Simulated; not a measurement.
**C₇H₁₃NO: a spread of methods and bases**

Aim: run C₇H₁₃NO under a spread of inputs, and see what each costs and gives.

Method: the settings change from run to run; program: unnamed code, Gaussian basis.

### 1 The geometry

An earlier PBE0-D4 in a triple-zeta def2 set relaxation fixed the geometry.

SMILES `CC/C(=C/C(C)=O)NC`, 22 atoms, charge 0, spin multiplicity 1.

Atoms are counted from 1 here; the program's logs count them from 0.

Bond lengths: C1–C2 1.527 Å, C1–H10 1.092 Å, C1–H11 1.091 Å, C1–H12 1.092 Å, C2–C3 1.498 Å, C2–H13 1.091 Å, C2–H14 1.094 Å, C3–C4 1.380 Å, C3–N8 1.334 Å, C4–C5 1.427 Å, C4–H15 1.081 Å, C5–C6 1.508 Å, C5–O7 1.241 Å, C6–H16 1.092 Å, C6–H17 1.092 Å, C6–H18 1.090 Å, N8–C9 1.436 Å, N8–H19 1.026 Å and more. Angles: C2–C1–H10 110.7°, C2–C1–H11 110.4°, C2–C1–H12 111.8°, H10–C1–H11 108.3°, H10–C1–H12 108.0°, H11–C1–H12 107.5°, C1–C2–C3 111.9°, C1–C2–H13 109.5°, C1–C2–H14 110.0°, C3–C2–H13 108.2°, C3–C2–H14 110.1°, H13–C2–H14 106.9°, C2–C3–C4 120.3°, C2–C3–N8 118.9°, C4–C3–N8 120.8°, C3–C4–C5 122.6°, C3–C4–H15 118.1°, C5–C4–H15 119.3° and more.

### 2 SVWN5/pcseg-2

Options: the search for lower states set to light.

File in.yaml:

```yaml
crystal:
  periodic: [false, false, false]
  atoms:
    - {symbol: C, position_ang: [-1.268155, -2.273954, 0.168318]}
    - {symbol: C, position_ang: [0.082823, -1.748502, -0.312047]}
    - {symbol: C, position_ang: [0.247743, -0.286738, -0.027066]}
    - {symbol: C, position_ang: [-0.069231, 0.650088, -0.989526]}
    - {symbol: C, position_ang: [0.030800, 2.054599, -0.758855]}
    - {symbol: C, position_ang: [-0.333999, 2.991190, -1.882587]}
    - {symbol: O, position_ang: [0.405720, 2.543655, 0.318179]}
    - {symbol: N, position_ang: [0.658979, 0.090732, 1.184383]}
    - {symbol: C, position_ang: [1.120230, -0.775451, 2.233003]}
    - {symbol: H, position_ang: [-1.368377, -3.338431, -0.053172]}
    - {symbol: H, position_ang: [-2.082067, -1.742115, -0.327707]}
    - {symbol: H, position_ang: [-1.395248, -2.140263, 1.244557]}
    - {symbol: H, position_ang: [0.170036, -1.898251, -1.389388]}
    - {symbol: H, position_ang: [0.892796, -2.316247, 0.154564]}
    - {symbol: H, position_ang: [-0.402692, 0.295657, -1.955148]}
    - {symbol: H, position_ang: [-1.136764, 3.651982, -1.547476]}
    - {symbol: H, position_ang: [0.527248, 3.622718, -2.112321]}
    - {symbol: H, position_ang: [-0.649924, 2.469414, -2.786111]}
    - {symbol: H, position_ang: [0.721436, 1.111246, 1.274773]}
    - {symbol: H, position_ang: [0.397108, -1.559866, 2.469922]}
    - {symbol: H, position_ang: [1.265991, -0.177813, 3.132055]}
    - {symbol: H, position_ang: [2.076146, -1.253654, 1.990251]}
basis:
  gaussian: {orbitals: pcseg-2}
hamiltonian: {xc: {name: SVWN5}}
scf: {lower_state_search: light}
output: {forces: true}
```

Launch:

```sh
$ dft run in.yaml --threads 4 --pin off --events-out ev --progress --plain --max-ram 66560MiB --backend cuda --devices 0, --max-vram 37GiB
```

Standard output (excerpt; [...] marks lines left out):

```text
Functional definition: SVWN5
  name "SVWN5"
  cite "Dirac, Proc. Camb. Phil. Soc. 26, 376 (1930) doi:10.1017/S0305004100016108"
  cite "Slater, Phys. Rev. 81, 385 (1951) doi:10.1103/PhysRev.81.385"
  cite "Vosko, Wilk & Nusair, Can. J. Phys. 58, 1200 (1980) doi:10.1139/p80-159"
[...]
2102 factors; their error is unknown
[...]
mean field -10916.49860576 eV, -401.1739242931 hartree, gradient 4.2e-5 eV, S^2 0.000000; 0 other end points of the search recorded, 0 dependent functions left out
[...]
reference -10916.49866971 eV, -401.1739266432 hartree; 35, 35 occupied and 417, 417 virtual orbitals, 2102 factors
Total energy: -10916.49866971 eV, -401.1739266432 hartree
Atom 0 at    -1.268155    -2.273954     0.168318 Å, force     0.510828     0.168152    -0.174482 eV/Å
Atom 1 at     0.082823    -1.748502    -0.312047 Å, force    -0.416985     0.408134     0.329079 eV/Å
Atom 2 at     0.247743    -0.286738    -0.027066 Å, force    -0.021960    -0.316667    -0.007820 eV/Å
Atom 3 at    -0.069231     0.650088    -0.989526 Å, force     0.112089     0.366934     0.361248 eV/Å
Atom 4 at     0.030800     2.054599    -0.758855 Å, force    -0.209389    -0.202395    -0.593882 eV/Å
Atom 5 at    -0.333999     2.991190    -1.882587 Å, force     0.123866    -0.384183     0.381595 eV/Å
Atom 6 at     0.405720     2.543655     0.318179 Å, force     0.166849    -0.017307     0.476696 eV/Å
Atom 7 at     0.658979     0.090732     1.184383 Å, force     0.058913    -0.761603     0.085499 eV/Å
Atom 8 at     1.120230    -0.775451     2.233003 Å, force    -0.207525     0.337977    -0.495727 eV/Å
Atom 9 at    -1.368377    -3.338431    -0.053172 Å, force    -0.037572    -0.275353    -0.049752 eV/Å
Atom 10 at    -2.082067    -1.742115    -0.327707 Å, force    -0.215983     0.159368    -0.132705 eV/Å
Atom 11 at    -1.395248    -2.140263     1.244557 Å, force    -0.017153     0.052484     0.325934 eV/Å
Atom 12 at     0.170036    -1.898251    -1.389388 Å, force     0.030290    -0.020443    -0.319306 eV/Å
Atom 13 at     0.892796    -2.316247     0.154564 Å, force     0.250455    -0.157316     0.170243 eV/Å
Atom 14 at    -0.402692     0.295657    -1.955148 Å, force    -0.110013    -0.121360    -0.331826 eV/Å
Atom 15 at    -1.136764     3.651982    -1.547476 Å, force    -0.203439     0.186166     0.098714 eV/Å
Atom 16 at     0.527248     3.622718    -2.112321 Å, force     0.227726     0.179492    -0.047981 eV/Å
Atom 17 at    -0.649924     2.469414    -2.786111 Å, force    -0.085507    -0.159153    -0.243852 eV/Å
Atom 18 at     0.721436     1.111246     1.274773 Å, force    -0.015070     0.811521    -0.060409 eV/Å
Atom 19 at     0.397108    -1.559866     2.469922 Å, force    -0.244428    -0.262887     0.045849 eV/Å
Atom 20 at     1.265991    -0.177813     3.132055 Å, force     0.044009     0.151419     0.256744 eV/Å
Atom 21 at     2.076146    -1.253654     1.990251 Å, force     0.259999    -0.142981    -0.073860 eV/Å
Dipole moment:    -0.003920    -0.752589     0.050102 e Å
```

Run time: 3.5 s. Hardware: 1 × H100 (card shared with other runs) with 4 threads of AMD EPYC 7R13, shared host; peak host memory 1 GiB.

Largest force 0.814 eV/Å, dipole 3.62 D.

### 3 r2SCAN/6-31++G**

This run has charge +1, multiplicity 2, restricted open-shell orbitals, atoms shaken by 0.08 Å.

File in.yaml:

```yaml
crystal:
  periodic: [false, false, false]
  atoms:
    - {symbol: C, position_ang: [-1.248265, -2.263527, 0.169512]}
    - {symbol: C, position_ang: [-0.027344, -1.772621, -0.252249]}
    - {symbol: C, position_ang: [0.157339, -0.190495, -0.051862]}
    - {symbol: C, position_ang: [-0.134968, 0.563598, -0.907652]}
    - {symbol: C, position_ang: [0.094322, 2.104468, -0.642464]}
    - {symbol: C, position_ang: [-0.401890, 2.941927, -2.018752]}
    - {symbol: O, position_ang: [0.596210, 2.514440, 0.256026]}
    - {symbol: N, position_ang: [0.681327, 0.054897, 1.165362]}
    - {symbol: C, position_ang: [0.986220, -0.822185, 2.149827]}
    - {symbol: H, position_ang: [-1.413110, -3.323977, -0.069404]}
    - {symbol: H, position_ang: [-2.125964, -1.848660, -0.316700]}
    - {symbol: H, position_ang: [-1.404903, -2.247919, 1.310682]}
    - {symbol: H, position_ang: [0.217523, -1.886920, -1.522003]}
    - {symbol: H, position_ang: [0.903034, -2.325134, 0.122249]}
    - {symbol: H, position_ang: [-0.362450, 0.196497, -1.924921]}
    - {symbol: H, position_ang: [-1.003972, 3.605637, -1.589085]}
    - {symbol: H, position_ang: [0.533098, 3.480856, -2.068081]}
    - {symbol: H, position_ang: [-0.784162, 2.378875, -2.792203]}
    - {symbol: H, position_ang: [0.611207, 1.095112, 1.311709]}
    - {symbol: H, position_ang: [0.220763, -1.566258, 2.348850]}
    - {symbol: H, position_ang: [1.348161, -0.107458, 3.075351]}
    - {symbol: H, position_ang: [2.036436, -1.264274, 2.013121]}
basis:
  gaussian: {orbitals: "6-31++G**"}
total_charge: 1
magnetization: {spin_polarized: false, initial_magnetization: 1}
hamiltonian: {xc: {name: r2SCAN}}
output: {forces: true}
```

Launch:

```sh
$ dft run in.yaml --threads 4 --pin off --events-out ev --progress --plain --max-ram 66560MiB --backend cpu
```

Standard output (excerpt; [...] marks lines left out):

```text
Functional definition: r2SCAN
  name "r2SCAN"
  cite "Furness, Kaplan, Ning, Perdew & Sun, J. Phys. Chem. Lett. 11, 8208 (2020) doi:10.1021/acs.jpclett.0c02405"
  cite "Furness, Kaplan, Ning, Perdew & Sun, J. Phys. Chem. Lett. 11, 9248 (2020) doi:10.1021/acs.jpclett.0c03077"
  parent r2scan
[...]
2510 factors; their error is unknown
[...]
mean field -10989.53461310 eV, -403.8579480574 hartree, gradient 6.0e-6 eV, S^2 0.750000; 6 other end points of the search recorded, 0 dependent functions left out
[...]
reference -10989.53466740 eV, -403.8579500527 hartree; 35, 34 occupied and 214, 215 virtual orbitals, 2510 factors
Total energy: -10989.53466740 eV, -403.8579500527 hartree
Atom 0 at    -1.248265    -2.263527     0.169512 Å, force    -4.733185    -2.790321     2.727673 eV/Å
Atom 1 at    -0.027344    -1.772621    -0.252249 Å, force     6.365617     1.941184    -5.352366 eV/Å
[...]
Atom 12 at     0.217523    -1.886920    -1.522003 Å, force    -1.125696     0.100129     3.378503 eV/Å
Atom 13 at     0.903034    -2.325134     0.122249 Å, force    -1.196462     0.803533    -0.001182 eV/Å
Atom 14 at    -0.362450     0.196497    -1.924921 Å, force    -0.000908     0.680234     0.560665 eV/Å
Atom 15 at    -1.003972     3.605637    -1.589085 Å, force    -3.306058     2.965058     1.470979 eV/Å
Atom 16 at     0.533098     3.480856    -2.068081 Å, force     0.384577     0.320717    -1.469174 eV/Å
Atom 17 at    -0.784162     2.378875    -2.792203 Å, force    -0.487895    -1.263260    -1.669138 eV/Å
Atom 18 at     0.611207     1.095112     1.311709 Å, force     1.191355    -0.837041     0.501361 eV/Å
Atom 19 at     0.220763    -1.566258     2.348850 Å, force     0.164412    -0.212745     0.353478 eV/Å
Atom 20 at     1.348161    -0.107458     3.075351 Å, force    -1.579068    -1.997590    -1.613314 eV/Å
Atom 21 at     2.036436    -1.264274     2.013121 Å, force    -1.259492    -0.129983    -0.321196 eV/Å
Dipole moment:     0.079492    -0.227183     0.107749 e Å
```

Wall time 63 s (4 threads of AMD EPYC 7R13, shared host); peak memory 1.3 GiB.

Largest force 18.985 eV/Å.

### 4 wB97X/def2-mTZVP

This run has a grid of angular degree 47, a point charge of 1.00 e beside it, relativity set to scalar.

File in.yaml:

```yaml
crystal:
  periodic: [false, false, false]
  atoms:
    - {symbol: C, position_ang: [-1.268155, -2.273954, 0.168318]}
    - {symbol: C, position_ang: [0.082823, -1.748502, -0.312047]}
    - {symbol: C, position_ang: [0.247743, -0.286738, -0.027066]}
    - {symbol: C, position_ang: [-0.069231, 0.650088, -0.989526]}
    - {symbol: C, position_ang: [0.030800, 2.054599, -0.758855]}
    - {symbol: C, position_ang: [-0.333999, 2.991190, -1.882587]}
    - {symbol: O, position_ang: [0.405720, 2.543655, 0.318179]}
    - {symbol: N, position_ang: [0.658979, 0.090732, 1.184383]}
    - {symbol: C, position_ang: [1.120230, -0.775451, 2.233003]}
    - {symbol: H, position_ang: [-1.368377, -3.338431, -0.053172]}
    - {symbol: H, position_ang: [-2.082067, -1.742115, -0.327707]}
    - {symbol: H, position_ang: [-1.395248, -2.140263, 1.244557]}
    - {symbol: H, position_ang: [0.170036, -1.898251, -1.389388]}
    - {symbol: H, position_ang: [0.892796, -2.316247, 0.154564]}
    - {symbol: H, position_ang: [-0.402692, 0.295657, -1.955148]}
    - {symbol: H, position_ang: [-1.136764, 3.651982, -1.547476]}
    - {symbol: H, position_ang: [0.527248, 3.622718, -2.112321]}
    - {symbol: H, position_ang: [-0.649924, 2.469414, -2.786111]}
    - {symbol: H, position_ang: [0.721436, 1.111246, 1.274773]}
    - {symbol: H, position_ang: [0.397108, -1.559866, 2.469922]}
    - {symbol: H, position_ang: [1.265991, -0.177813, 3.132055]}
    - {symbol: H, position_ang: [2.076146, -1.253654, 1.990251]}
basis:
  gaussian: {orbitals: def2-mTZVP, final_grid: {core_spheres: 20, valence_spheres: 16, degree: 47}, point_charges: [{charge: 1.00, position_ang: [5.999, 0.435, 0.347]}]}
hamiltonian: {xc: {name: wB97X}, pseudopotentials: {relativity: scalar}}
output: {forces: true}
```

Launched as before.

Standard output (excerpt; [...] marks lines left out):

```text
Functional definition: wB97X
  name "wB97X"
  cite "Chai & Head-Gordon, J. Chem. Phys. 128, 084106 (2008) doi:10.1063/1.2834918"
  cite "Becke, J. Chem. Phys. 107, 8554 (1997) doi:10.1063/1.475007"
[...]
  # The coefficients of nought are those of the uniform gas.
[...]
      + exact_x_lr(omega)
[...]
      + integral(e_c_pw_opposite_spin*poly(b97_u_opposite, 1, cos1, cos2, cos3, cos4))
2064 factors; integrals over basis functions are off by at most 1.2e-3 eV
583 factors; integrals over basis functions are off by at most 1.0e-5 eV
[...]
mean field -11013.57804998 eV, -404.7415280654 hartree, gradient 2.0e-5 eV, S^2 0.000000; 0 other end points of the search recorded, 0 dependent functions left out
[...]
reference -11013.57800482 eV, -404.7415264057 hartree; 35, 35 occupied and 180, 180 virtual orbitals, 2064 factors
Total energy: -11013.57800482 eV, -404.7415264057 hartree
[...]
Atom 12 at     0.170036    -1.898251    -1.389388 Å, force    -0.011659    -0.019015     0.034903 eV/Å
Atom 13 at     0.892796    -2.316247     0.154564 Å, force    -0.019015    -0.025607    -0.008047 eV/Å
Atom 14 at    -0.402692     0.295657    -1.955148 Å, force    -0.036246     0.009944     0.003201 eV/Å
Atom 15 at    -1.136764     3.651982    -1.547476 Å, force     0.044452    -0.036501    -0.028605 eV/Å
Atom 16 at     0.527248     3.622718    -2.112321 Å, force    -0.046430    -0.005445    -0.001823 eV/Å
Atom 17 at    -0.649924     2.469414    -2.786111 Å, force     0.002932     0.031845     0.031079 eV/Å
Atom 18 at     0.721436     1.111246     1.274773 Å, force    -0.081303    -0.136292     0.151462 eV/Å
Atom 19 at     0.397108    -1.559866     2.469922 Å, force     0.090022     0.029113     0.004249 eV/Å
Atom 20 at     1.265991    -0.177813     3.132055 Å, force    -0.033972    -0.036644    -0.000956 eV/Å
Atom 21 at     2.076146    -1.253654     1.990251 Å, force     0.007666    -0.081209     0.011112 eV/Å
Dipole moment:    -0.270724    -0.726647    -0.030650 e Å
```

Wall time 9 s (4 threads of AMD EPYC 7R13, shared host); peak memory 1 GiB.

Largest force 0.497 eV/Å, dipole 3.73 D.

### 5 LC-wPBE/cc-pVTZ

Options: density fitting with cc-pVTZ-jkfit.

in.yaml: that of step 4 with these lines changed.

```diff
@@ -26,4 +26,3 @@
 basis:
-  gaussian: {orbitals: def2-mTZVP, final_grid: {core_spheres: 20, valence_spheres: 16, degree: 47}, point_charges: [{charge: 1.00, position_ang: [5.999, 0.435, 0.347]}]}
-hamiltonian: {xc: {name: wB97X}, pseudopotentials: {relativity: scalar}}
-output: {forces: true}
+  gaussian: {orbitals: cc-pVTZ, fitting: {mean_field: cc-pVTZ-jkfit}}
+hamiltonian: {xc: {name: LC-wPBE}}
```

Launch:

```sh
$ dft run in.yaml --threads 4 --pin off --events-out ev --progress --plain --max-ram 66560MiB --backend cuda --devices 0, --max-vram 37GiB
```

Standard output (excerpt; [...] marks lines left out):

```text
Functional definition: LC-wPBE
  name "LC-wPBE"
  cite "Vydrov & Scuseria, J. Chem. Phys. 125, 234109 (2006) doi:10.1063/1.2409292"
  cite "Heyd & Scuseria, J. Chem. Phys. 120, 7274 (2004) doi:10.1063/1.1668634"
  cite "Ernzerhof & Perdew, J. Chem. Phys. 109, 3313 (1998) doi:10.1063/1.476928"
  cite "Perdew, Burke & Ernzerhof, Phys. Rev. Lett. 77, 3865 (1996) doi:10.1103/PhysRevLett.77.3865"
  parent pbe
[...]
1101 factors; integrals over basis functions are off by at most 6.9e-1 eV
1101 factors; integrals over basis functions are off by at most 1.7e-6 eV
[...]
mean field -11005.13646370 eV, -404.4313054915 hartree, gradient 4.1e-5 eV, S^2 0.000000; 0 other end points of the search recorded, 0 dependent functions left out
reference -11005.13646371 eV, -404.4313054918 hartree; 35, 35 occupied and 417, 417 virtual orbitals, 1101 factors
Total energy: -11005.13646371 eV, -404.4313054918 hartree
```

Run time: 4.7 s. Hardware: 1 × H100 (card shared with other runs) with 4 threads of AMD EPYC 7R13, shared host; peak host memory 1 GiB.

### 6 LC-wPBE/cc-pVTZ-DK

Set apart from the defaults: unrestricted orbitals, atoms shaken by 0.03 Å, the search for lower states set to full.

File in.yaml:

```yaml
crystal:
  periodic: [false, false, false]
  atoms:
    - {symbol: C, position_ang: [-1.253163, -2.324998, 0.152047]}
    - {symbol: C, position_ang: [0.135382, -1.758394, -0.316688]}
    - {symbol: C, position_ang: [0.220584, -0.232883, -0.040350]}
    - {symbol: C, position_ang: [-0.101945, 0.658886, -1.016029]}
    - {symbol: C, position_ang: [0.053143, 2.030970, -0.739747]}
    - {symbol: C, position_ang: [-0.373925, 2.989189, -1.880517]}
    - {symbol: O, position_ang: [0.395936, 2.532524, 0.273548]}
    - {symbol: N, position_ang: [0.701572, 0.108173, 1.174274]}
    - {symbol: C, position_ang: [1.123363, -0.811809, 2.237581]}
    - {symbol: H, position_ang: [-1.348382, -3.365708, -0.075628]}
    - {symbol: H, position_ang: [-2.105191, -1.731164, -0.353994]}
    - {symbol: H, position_ang: [-1.402211, -2.177422, 1.298990]}
    - {symbol: H, position_ang: [0.165273, -1.901390, -1.381098]}
    - {symbol: H, position_ang: [0.888461, -2.310886, 0.167373]}
    - {symbol: H, position_ang: [-0.403632, 0.279321, -1.925391]}
    - {symbol: H, position_ang: [-1.133300, 3.681839, -1.543105]}
    - {symbol: H, position_ang: [0.458074, 3.671120, -2.139839]}
    - {symbol: H, position_ang: [-0.655292, 2.473933, -2.767243]}
    - {symbol: H, position_ang: [0.649440, 1.058572, 1.275831]}
    - {symbol: H, position_ang: [0.409759, -1.516540, 2.425520]}
    - {symbol: H, position_ang: [1.316463, -0.157048, 3.150747]}
    - {symbol: H, position_ang: [2.118274, -1.251411, 2.020757]}
basis:
  gaussian: {orbitals: cc-pVTZ-DK}
magnetization: {spin_polarized: true, initial_magnetization: 0}
hamiltonian: {xc: {name: LC-wPBE}}
scf: {lower_state_search: full}
output: {forces: true}
```

Launched as before.

Standard output (excerpt; [...] marks lines left out):

```text
Functional definition: LC-wPBE
  name "LC-wPBE"
  cite "Vydrov & Scuseria, J. Chem. Phys. 125, 234109 (2006) doi:10.1063/1.2409292"
  cite "Heyd & Scuseria, J. Chem. Phys. 120, 7274 (2004) doi:10.1063/1.1668634"
  cite "Ernzerhof & Perdew, J. Chem. Phys. 109, 3313 (1998) doi:10.1063/1.476928"
  cite "Perdew, Burke & Ernzerhof, Phys. Rev. Lett. 77, 3865 (1996) doi:10.1103/PhysRevLett.77.3865"
  parent pbe
[...]
2280 factors; their error is unknown
738 factors; integrals over basis functions are off by at most 2.0e-5 eV
[...]
mean field -11009.36719182 eV, -404.5867818821 hartree, gradient 3.2e-5 eV, S^2 0.000000; 0 other end points of the search recorded, 0 dependent functions left out
[...]
reference -11009.36719182 eV, -404.5867818824 hartree; 35, 35 occupied and 417, 417 virtual orbitals, 2280 factors
Total energy: -11009.36719182 eV, -404.5867818824 hartree
Relativity: scalar
[...]
Atom 12 at     0.165273    -1.901390    -1.381098 Å, force     0.353386    -0.125860    -0.462074 eV/Å
Atom 13 at     0.888461    -2.310886     0.167373 Å, force     1.194600    -0.493157     0.464237 eV/Å
Atom 14 at    -0.403632     0.279321    -1.925391 Å, force    -0.655210    -0.431692    -1.831326 eV/Å
Atom 15 at    -1.133300     3.681839    -1.543105 Å, force    -0.470849    -0.198852     0.183436 eV/Å
Atom 16 at     0.458074     3.671120    -2.139839 Å, force    -0.101062    -0.522736     0.176629 eV/Å
Atom 17 at    -0.655292     2.473933    -2.767243 Å, force    -0.464800    -0.367991    -0.711108 eV/Å
Atom 18 at     0.649440     1.058572     1.275831 Å, force     0.313412     3.079145     1.008092 eV/Å
Atom 19 at     0.409759    -1.516540     2.425520 Å, force    -1.772844    -1.974250     0.667684 eV/Å
Atom 20 at     1.316463    -0.157048     3.150747 Å, force    -0.535645    -1.016661    -1.065104 eV/Å
Atom 21 at     2.118274    -1.251411     2.020757 Å, force    -0.656697    -0.036379    -0.062076 eV/Å
Dipole moment:     0.009775    -0.726564     0.088800 e Å
```

Run time: 9 s. Hardware: 1 × H100 (card shared with other runs) with 4 threads of AMD EPYC 7R13, shared host; peak host memory 1.1 GiB.

Largest force 5.222 eV/Å, dipole 3.52 D, ⟨S²⟩ 0.000.

### 7 PBE/6-31++G**

Options: D3(BJ) with three-body dispersion, high accuracy.

File in.yaml:

```yaml
crystal:
  periodic: [false, false, false]
  atoms:
    - {symbol: C, position_ang: [-1.268155, -2.273954, 0.168318]}
    - {symbol: C, position_ang: [0.082823, -1.748502, -0.312047]}
    - {symbol: C, position_ang: [0.247743, -0.286738, -0.027066]}
    - {symbol: C, position_ang: [-0.069231, 0.650088, -0.989526]}
    - {symbol: C, position_ang: [0.030800, 2.054599, -0.758855]}
    - {symbol: C, position_ang: [-0.333999, 2.991190, -1.882587]}
    - {symbol: O, position_ang: [0.405720, 2.543655, 0.318179]}
    - {symbol: N, position_ang: [0.658979, 0.090732, 1.184383]}
    - {symbol: C, position_ang: [1.120230, -0.775451, 2.233003]}
    - {symbol: H, position_ang: [-1.368377, -3.338431, -0.053172]}
    - {symbol: H, position_ang: [-2.082067, -1.742115, -0.327707]}
    - {symbol: H, position_ang: [-1.395248, -2.140263, 1.244557]}
    - {symbol: H, position_ang: [0.170036, -1.898251, -1.389388]}
    - {symbol: H, position_ang: [0.892796, -2.316247, 0.154564]}
    - {symbol: H, position_ang: [-0.402692, 0.295657, -1.955148]}
    - {symbol: H, position_ang: [-1.136764, 3.651982, -1.547476]}
    - {symbol: H, position_ang: [0.527248, 3.622718, -2.112321]}
    - {symbol: H, position_ang: [-0.649924, 2.469414, -2.786111]}
    - {symbol: H, position_ang: [0.721436, 1.111246, 1.274773]}
    - {symbol: H, position_ang: [0.397108, -1.559866, 2.469922]}
    - {symbol: H, position_ang: [1.265991, -0.177813, 3.132055]}
    - {symbol: H, position_ang: [2.076146, -1.253654, 1.990251]}
basis:
  gaussian: {orbitals: "6-31++G**"}
hamiltonian: {xc: {name: PBE}, dispersion: d3bjatm}
accuracy: high
```

Launch:

```sh
$ dft run in.yaml --threads 4 --pin off --events-out ev --progress --plain --max-ram 66560MiB --backend cpu
```

Standard output:

```text
Functional definition: PBE
  name "PBE"
  cite "Perdew, Burke & Ernzerhof, Phys. Rev. Lett. 77, 3865 (1996) doi:10.1103/PhysRevLett.77.3865"
  parent pbe
  parameter kappa = 0.804
  parameter beta = 0.06672455060314922
  exchange = pbe_x(kappa = kappa, mu = beta*pi^2/3)
  correlation = pbe_c(beta = beta)
5578 factors; integrals over basis functions are off by at most 1.6e-8 eV
mean field evaluation 1: about -10966.2959 eV, gradient 1.1e2 eV
mean field evaluation 2: about -10857.1653 eV, gradient 2.0e2 eV
mean field evaluation 4: about -10993.9177 eV, gradient 2.3e1 eV
mean field evaluation 8: about -10995.0897 eV, gradient 7.2e-1 eV
mean field evaluation 16: about -10995.0837 eV, gradient 1.1e-3 eV
mean field -10995.08371519 eV, -404.0618737980 hartree, gradient 7.2e-8 eV, S^2 0.000000; 0 other end points of the search recorded, 0 dependent functions left out
reference -10995.08372450 eV, -404.0618741400 hartree; 35, 35 occupied and 214, 214 virtual orbitals, 5578 factors
Total energy: -10995.63018427 eV, -404.0819561660 hartree
```

Run time: 16 s. Hardware: 4 threads of AMD EPYC 7R13, shared host; peak memory 2.1 GiB.

[end of part 1 of 2]
